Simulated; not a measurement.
# CH₃F₂SSi radical: single points with varied inputs, part 2 of 2

Gaussian basis; the settings change from run to run.

### 7 wB97/aug-cc-pVTZ

This run has finite nuclei.

File in.yaml:

```yaml
crystal:
  periodic: [false, false, false]
  atoms:
    - {symbol: C, position_ang: [-0.809840, -0.285894, 0.511221]}
    - {symbol: Si, position_ang: [0.703905, 0.141337, -0.445282]}
    - {symbol: F, position_ang: [1.990895, -0.514901, 0.214071]}
    - {symbol: F, position_ang: [0.641984, -0.479797, -1.905447]}
    - {symbol: S, position_ang: [0.923261, 2.240188, -0.550251]}
    - {symbol: H, position_ang: [-0.905560, -1.374654, 0.554106]}
    - {symbol: H, position_ang: [-0.749488, 0.095877, 1.531786]}
    - {symbol: H, position_ang: [-1.703057, 0.120744, 0.033996]}
basis:
  gaussian: {orbitals: aug-cc-pVTZ, nuclear_model: gaussian}
magnetization: {spin_polarized: true, initial_magnetization: 1}
hamiltonian: {xc: {name: wB97}}
output: {forces: true}
```

On the command line:

```
$ dft run in.yaml --threads 2 --pin off --events-out ev --progress --plain --max-ram 22528MiB --backend cuda --devices 0, --max-vram 18GiB
```

Standard output, cut to the lines that bear on the results:

```text
Functional definition: wB97
  name "wB97"
  cite "Chai & Head-Gordon, J. Chem. Phys. 128, 084106 (2008) doi:10.1063/1.2834918"
  cite "Becke, J. Chem. Phys. 107, 8554 (1997) doi:10.1063/1.475007"
[...]
  # The coefficients of nought are those of the uniform gas.
[...]
      + integral(e_c_pw_opposite_spin*poly(b97_u_opposite, 1, cos1, cos2, cos3, cos4))
1472 factors; their error is unknown
613 factors; integrals over basis functions are off by at most 3.7e-5 eV
[...]
mean field -25238.50320085 eV, -927.4978853594 hartree, gradient 5.3e-6 eV, S^2 0.754710; 2 other end points of the search recorded, 0 dependent functions left out
[...]
reference -25238.50318447 eV, -927.4978847572 hartree; 29, 28 occupied and 278, 279 virtual orbitals, 1472 factors
Total energy: -25238.50318447 eV, -927.4978847572 hartree
Atom 0 at    -0.809840    -0.285894     0.511221 Å, force    -0.051002    -0.058821     0.031507 eV/Å
Atom 1 at     0.703905     0.141337    -0.445282 Å, force    -0.459701     0.440941     0.300040 eV/Å
Atom 2 at     1.990895    -0.514901     0.214071 Å, force     0.511109    -0.224733     0.263130 eV/Å
Atom 3 at     0.641984    -0.479797    -1.905447 Å, force    -0.025405    -0.210918    -0.579565 eV/Å
Atom 4 at     0.923261     2.240188    -0.550251 Å, force     0.022521     0.017530    -0.014000 eV/Å
Atom 5 at    -0.905560    -1.374654     0.554106 Å, force    -0.009775     0.051825     0.007050 eV/Å
Atom 6 at    -0.749488     0.095877     1.531786 Å, force    -0.004381    -0.007642    -0.020530 eV/Å
Atom 7 at    -1.703057     0.120744     0.033996 Å, force     0.016633    -0.008181     0.012367 eV/Å
Dipole moment:    -0.373205    -0.002069     0.237495 e Å
```

Run time: 13 s. Hardware: 1 × H100 (card shared with other runs) with 2 threads of AMD EPYC 7R13, shared host; peak host memory 1.1 GiB.

Largest force 0.704 eV/Å, dipole 2.12 D, ⟨S²⟩ 0.755.

### 8 SPW92/def2-SVP

Edit in.yaml of step 7 so:

```diff
@@ -12,5 +12,5 @@
 basis:
-  gaussian: {orbitals: aug-cc-pVTZ, nuclear_model: gaussian}
+  gaussian: {orbitals: def2-SVP}
 magnetization: {spin_polarized: true, initial_magnetization: 1}
-hamiltonian: {xc: {name: wB97}}
+hamiltonian: {xc: {name: SPW92}}
 output: {forces: true}
```

On the command line:

```
$ dft run in.yaml --threads 2 --pin off --events-out ev --progress --plain --max-ram 22528MiB --backend cpu
```

Standard output, cut to the lines that bear on the results:

```text
Functional definition: SPW92
  name "SPW92"
  cite "Dirac, Proc. Camb. Phil. Soc. 26, 376 (1930) doi:10.1017/S0305004100016108"
  cite "Slater, Phys. Rev. 81, 385 (1951) doi:10.1103/PhysRev.81.385"
  cite "Perdew & Wang, Phys. Rev. B 45, 13244 (1992) doi:10.1103/PhysRevB.45.13244"
[...]
1029 factors; their error is unknown
[...]
mean field -25111.21016897 eV, -922.8199527202 hartree, gradient 8.5e-6 eV, S^2 0.751281; 4 other end points of the search recorded, 0 dependent functions left out
[...]
reference -25111.21019649 eV, -922.8199537313 hartree; 29, 28 occupied and 64, 65 virtual orbitals, 1029 factors
Total energy: -25111.21019649 eV, -922.8199537313 hartree
Atom 0 at    -0.809840    -0.285894     0.511221 Å, force     0.484680     0.248307    -0.304423 eV/Å
Atom 1 at     0.703905     0.141337    -0.445282 Å, force    -0.642652     0.860191     0.423463 eV/Å
Atom 2 at     1.990895    -0.514901     0.214071 Å, force     0.764189    -0.431063     0.409577 eV/Å
Atom 3 at     0.641984    -0.479797    -1.905447 Å, force    -0.053925    -0.409939    -0.875694 eV/Å
Atom 4 at     0.923261     2.240188    -0.550251 Å, force    -0.072007    -0.094058     0.044320 eV/Å
Atom 5 at    -0.905560    -1.374654     0.554106 Å, force    -0.013180    -0.622527    -0.001960 eV/Å
Atom 6 at    -0.749488     0.095877     1.531786 Å, force     0.037176     0.217473     0.577627 eV/Å
Atom 7 at    -1.703057     0.120744     0.033996 Å, force    -0.504281     0.231615    -0.272910 eV/Å
Dipole moment:    -0.384665    -0.054845     0.243924 e Å
```

It took 4.2 s on 2 threads of AMD EPYC 7R13, shared host.

Largest force 1.154 eV/Å, dipole 2.20 D, ⟨S²⟩ 0.751.

### 9 r2SCAN/cc-pVDZ

This run has restricted open-shell orbitals, a point charge of 0.50 e beside it, high accuracy.

Edit in.yaml of step 8 so:

```diff
@@ -12,5 +12,6 @@
 basis:
-  gaussian: {orbitals: def2-SVP}
-magnetization: {spin_polarized: true, initial_magnetization: 1}
-hamiltonian: {xc: {name: SPW92}}
+  gaussian: {orbitals: cc-pVDZ, point_charges: [{charge: 0.50, position_ang: [6.037, 0.893, -0.033]}]}
+magnetization: {spin_polarized: false, initial_magnetization: 1}
+hamiltonian: {xc: {name: r2SCAN}}
+accuracy: high
 output: {forces: true}
```

Launched as before.

Standard output, cut to the lines that bear on the results:

```text
Functional definition: r2SCAN
  name "r2SCAN"
  cite "Furness, Kaplan, Ning, Perdew & Sun, J. Phys. Chem. Lett. 11, 8208 (2020) doi:10.1021/acs.jpclett.0c02405"
  cite "Furness, Kaplan, Ning, Perdew & Sun, J. Phys. Chem. Lett. 11, 9248 (2020) doi:10.1021/acs.jpclett.0c03077"
  parent r2scan
[...]
2100 factors; integrals over basis functions are off by at most 3.9e-9 eV
[...]
mean field -25231.75075552 eV, -927.2497375706 hartree, gradient 8.4e-8 eV, S^2 0.750000; 4 other end points of the search recorded, 0 dependent functions left out
[...]
reference -25231.75075736 eV, -927.2497376379 hartree; 29, 28 occupied and 64, 65 virtual orbitals, 2100 factors
Total energy: -25231.75075736 eV, -927.2497376379 hartree
Atom 0 at    -0.809840    -0.285894     0.511221 Å, force     0.110088     0.071106    -0.006904 eV/Å
Atom 1 at     0.703905     0.141337    -0.445282 Å, force    -1.673195     1.215074     0.784854 eV/Å
Atom 2 at     1.990895    -0.514901     0.214071 Å, force     1.777209    -0.868635     0.866443 eV/Å
Atom 3 at     0.641984    -0.479797    -1.905447 Å, force     0.002503    -0.679258    -1.778261 eV/Å
Atom 4 at     0.923261     2.240188    -0.550251 Å, force     0.063784     0.369038    -0.060817 eV/Å
Atom 5 at    -0.905560    -1.374654     0.554106 Å, force    -0.000066    -0.319431     0.016943 eV/Å
Atom 6 at    -0.749488     0.095877     1.531786 Å, force    -0.015007     0.098399     0.310951 eV/Å
Atom 7 at    -1.703057     0.120744     0.033996 Å, force    -0.232574     0.125966    -0.139449 eV/Å
Dipole moment:    -0.477921    -0.062557     0.241155 e Å
```

Wall time 35 s (2 threads of AMD EPYC 7R13, shared host); peak memory 0.55 GiB.

Largest force 2.212 eV/Å, dipole 2.59 D.

### 10 wB97X-V/def2-TZVPD

Set apart from the defaults: atoms shaken by 0.08 Å.

File in.yaml:

```yaml
crystal:
  periodic: [false, false, false]
  atoms:
    - {symbol: C, position_ang: [-0.849187, -0.198196, 0.514209]}
    - {symbol: Si, position_ang: [0.695255, 0.079825, -0.511003]}
    - {symbol: F, position_ang: [2.054910, -0.487005, 0.307562]}
    - {symbol: F, position_ang: [0.559718, -0.479212, -1.863008]}
    - {symbol: S, position_ang: [0.908931, 2.285482, -0.653055]}
    - {symbol: H, position_ang: [-1.034391, -1.480453, 0.382302]}
    - {symbol: H, position_ang: [-0.684607, -0.002728, 1.547056]}
    - {symbol: H, position_ang: [-1.715713, 0.134870, 0.073305]}
basis:
  gaussian: {orbitals: def2-TZVPD}
magnetization: {spin_polarized: true, initial_magnetization: 1}
hamiltonian: {xc: {name: wB97X-V}}
output: {forces: true}
```

The command is unchanged.

Standard output, cut to the lines that bear on the results:

```text
Functional definition: wB97X-V
  name "wB97X-V"
  cite "Mardirossian & Head-Gordon, Phys. Chem. Chem. Phys. 16, 9904 (2014) doi:10.1039/C3CP54374A"
  cite "Becke, J. Chem. Phys. 107, 8554 (1997) doi:10.1063/1.475007"
  cite "Vydrov & Van Voorhis, J. Chem. Phys. 133, 244103 (2010) doi:10.1063/1.3521275"
[...]
      + integral(e_c_pw_opposite_spin*poly(b97_u_opposite, cos0, cos1)) + vv10(b, c)
1301 factors; their error is unknown
386 factors; integrals over basis functions are off by at most 3.3e-5 eV
[...]
mean field -25233.75260261 eV, -927.3233040942 hartree, gradient 3.7e-6 eV, S^2 0.753710; 2 other end points of the search recorded, 0 dependent functions left out
[...]
reference -25233.75259961 eV, -927.3233039837 hartree; 29, 28 occupied and 204, 205 virtual orbitals, 1301 factors
Total energy: -25233.75259961 eV, -927.3233039837 hartree
Atom 0 at    -0.849187    -0.198196     0.514209 Å, force     2.232370    -5.498843    -1.001119 eV/Å
Atom 1 at     0.695255     0.079825    -0.511003 Å, force     1.535077     3.531382     6.882604 eV/Å
Atom 2 at     2.054910    -0.487005     0.307562 Å, force    -2.099376     0.562051    -1.530598 eV/Å
Atom 3 at     0.559718    -0.479212    -1.863008 Å, force    -0.120111    -2.527250    -5.129450 eV/Å
Atom 4 at     0.908931     2.285482    -0.653055 Å, force     0.004875    -1.291316     0.045750 eV/Å
Atom 5 at    -1.034391    -1.480453     0.382302 Å, force     0.722677     3.505423     0.643009 eV/Å
Atom 6 at    -0.684607    -0.002728     1.547056 Å, force    -0.218532     0.298268     0.857705 eV/Å
Atom 7 at    -1.715713     0.134870     0.073305 Å, force    -2.056980     1.420286    -0.767902 eV/Å
Dipole moment:    -0.411224    -0.192005     0.054891 e Å
```

Run time: 69 s. Hardware: 2 threads of AMD EPYC 7R13, shared host; peak memory 1.5 GiB.

Largest force 7.887 eV/Å, dipole 2.20 D, ⟨S²⟩ 0.754.

### 11 All runs side by side

| level | charge | multiplicity | geometry | functions | energy (eV) | time |
| --- | --- | --- | --- | --- | --- | --- |
| r2SCAN/ANO-RCC-VTZP | 0 | 4 | relaxed | 200 | -25280.984 | 79 s |
| B3LYP/def2-SVPD | -1 | 1 | relaxed | 141 | -25229.869 | 11 s |
| PBE/def2-mTZVP | 0 | 2 | relaxed | 110 | -25223.831 | 15 s |
| revPBE/def2-mTZVP | 0 | 2 | relaxed, point charge | 110 | -25233.716 | 9 s |
| MP2/def2-mTZVPP | 0 | 2 | relaxed | 136 | -25201.628 | 34 s |
| wB97/aug-cc-pVTZ | 0 | 2 | relaxed | 307 | -25238.503 | 13 s |
| SPW92/def2-SVP | 0 | 2 | relaxed | 93 | -25111.210 | 4.2 s |
| r2SCAN/cc-pVDZ | 0 | 2 | relaxed, point charge | 93 | -25231.751 | 35 s |
| wB97X-V/def2-TZVPD | 0 | 2 | shaken | 233 | -25233.753 | 69 s |

### 12 Summary of results

What follows sums up all 2 parts.

| quantity | value |
| --- | --- |
| runs | 9 |
| quickest | SPW92/def2-SVP, 4.2 s |
| slowest | r2SCAN/ANO-RCC-VTZP, 79 s |
| spread of total energies, same state and geometry | 127.3 eV |
| dipole, same state and geometry | 2.05 to 2.21 D |

What this shows: r2SCAN/ANO-RCC-VTZP took 19 times as long as SPW92/def2-SVP. The jobs differ in tasks and options as well as level. Total energies at one charge and spin differ by 127 eV between levels, so only differences within one level mean anything. At the PBE0-D4/def2-TZVP geometry and in the same state, runs without warnings or point charges leave forces up to 1.15 eV/Å (SPW92/def2-SVP), against 7.9 eV/Å where the atoms were moved. At that geometry and state the dipole changes by 8 % between the lowest and highest value.
